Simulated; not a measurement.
Molecular dynamics of H$_{15}$O$_{8}$

The input (input.yaml):

```yaml
accuracy: low
crystal:
  lattice:
    - [4.6779, 0.0, 0.0]
    - [0.0, 4.6779, 0.0]
    - [0.0, 0.0, 6.8029]
  atoms:
    - { symbol: H, position: [-0.01133675, 0.33131574, 0.38934232] }
    - { symbol: H, position: [0.23484846, -0.02208882, -0.04904084] }
    - { symbol: H, position: [0.58602779, 0.29796875, 0.71068232] }
    - { symbol: H, position: [0.44376846, 0.2054274, 0.08028519] }
    - { symbol: H, position: [0.664297, 0.99637369, 0.6194306] }
    - { symbol: H, position: [0.4013688, 0.45804334, 0.3196962] }
    - { symbol: H, position: [0.74154605, 0.04349452, 0.42315419] }
    - { symbol: H, position: [-0.14160687, -0.2576215, 0.79060371] }
    - { symbol: O, position: [0.07952927, 0.04288585, 0.32793891] }
    - { symbol: O, position: [0.02446995, 0.55232329, 0.42333749] }
    - { symbol: O, position: [-0.00774635, 0.43874373, -0.040088] }
    - { symbol: O, position: [-0.09618112, -0.04479591, 0.7938543] }
    - { symbol: H, position: [0.40196492, 0.53016899, 0.59238506] }
    - { symbol: H, position: [0.25387142, 0.97873287, 0.41542079] }
    - { symbol: H, position: [-0.06797486, 0.60427876, 0.55180821] }
    - { symbol: H, position: [-0.10458128, 0.44638807, 1.09393802] }
    - { symbol: H, position: [0.82165235, -0.01379035, 0.9431956] }
    - { symbol: H, position: [0.18755134, 0.46259078, 0.96769594] }
    - { symbol: H, position: [0.49510187, 0.72786811, 0.19986439] }
    - { symbol: O, position: [0.47648086, 0.48224477, 0.72942753] }
    - { symbol: O, position: [0.42961015, 0.00116281, 1.01848068] }
    - { symbol: O, position: [0.56140391, -0.01400043, 0.49324715] }
    - { symbol: O, position: [0.54863801, 0.52321828, 0.21494983] }
basis:
  ecutwfc: 420.0
kpoints:
  mp_grid: { grid: [2, 2, 2] }
hamiltonian:
  xc: pbe
  dispersion: d3bj
scf:
  occupations: { method: fermi_dirac, width: 0.05 }
  lower_state_search: "off"
md:
  timestep: 0.5
  n_steps: 340
  ensemble: nvt_langevin
  temperature: 1440.0
  initial_velocities: maxwell_boltzmann
  seed: 858389
  friction: 0.01
```

Launched with:

```bash
$ dft run input.yaml --threads 1 --pin off --max-ram 3072MiB --backend cpu --events-out ev --progress --plain --runs-dir out
```

It goes on from the last frame of an earlier run, with new velocities.

Output, in part (step lines):

```
md step     0: t =     0.00 fs  T =  1377.4 K  F+E_penalty+E_count = -4776.26435326 eV  E_kin = 4.094957 eV  (15 SCF iters)
[... lines left out ...]
```

The steps, from the saved trajectory:

| time (fs) | T (K) | potential energy less start (eV) |
| --- | --- | --- |
| 0.0 | 1377 | 0.000 |
| 5.5 | 1484 | 0.618 |
| 11.0 | 1414 | 0.877 |
| 16.5 | 1362 | 1.134 |
| 22.0 | 1399 | 1.160 |
| 27.5 | 1287 | 1.089 |
| 33.0 | 1267 | 1.115 |
| 38.5 | 1420 | 1.385 |
| 44.0 | 1346 | 1.516 |
| 49.5 | 1137 | 1.666 |
| 55.0 | 1305 | 1.326 |
| 60.5 | 1326 | 1.453 |
| 66.0 | 1377 | 1.951 |
| 71.5 | 1422 | 1.670 |
| 77.0 | 1380 | 1.952 |
| 82.5 | 1488 | 1.386 |
| 88.0 | 1536 | 1.458 |
| 93.5 | 1452 | 1.781 |
| 99.0 | 1306 | 1.923 |
| 104.5 | 1561 | 1.214 |
| 110.0 | 1574 | 1.965 |
| 115.5 | 1247 | 2.040 |
| 121.0 | 1158 | 1.913 |
| 126.5 | 1323 | 1.411 |
| 132.0 | 1393 | 1.563 |
| 137.5 | 1403 | 1.375 |
| 143.0 | 1521 | 1.168 |
| 148.5 | 1312 | 1.684 |
| 154.0 | 1537 | 1.322 |
| 159.5 | 1550 | 1.260 |
| 165.0 | 1563 | 1.074 |

All steps were run. A run of 0.17 ps of so small a system gives no equilibrium averages. Limits of this set-up: coarse k mesh, odd electron count without spin, low accuracy level.

Mean squared displacements from the first frame to the last, about the centre of mass: H 3.12 Å², O 0.31 Å².

Last frame:

```xyz
23
Lattice="4.6779 0.0000 0.0000 0.0000 4.6779 0.0000 0.0000 0.0000 6.8029" Properties=species:S:1:pos:R:3
H 0.907 0.162 2.842
H 2.453 1.425 0.868
H 2.233 1.782 5.636
H 1.731 0.097 0.000
H 3.011 5.349 3.545
H 2.795 3.401 2.176
H 1.674 1.468 4.178
H -0.194 0.577 5.126
O -0.117 -0.003 2.457
O -0.081 2.563 4.173
O 0.381 2.789 0.045
O -0.621 0.406 6.074
H 1.710 3.276 5.777
H -0.121 3.089 3.355
H -0.780 2.930 4.769
H 0.492 1.796 6.824
H 4.423 -0.539 6.145
H -0.061 5.281 8.420
H 2.038 2.523 3.058
O 2.465 2.703 5.471
O 2.122 0.438 7.636
O 1.982 0.637 3.823
O 2.276 2.692 2.112
```

Time of the run: 9.9 min on 1 thread of Intel(R) Xeon(R) 6975P-C (Granite Rapids), with other jobs on the host, peak memory 0.48 GiB.
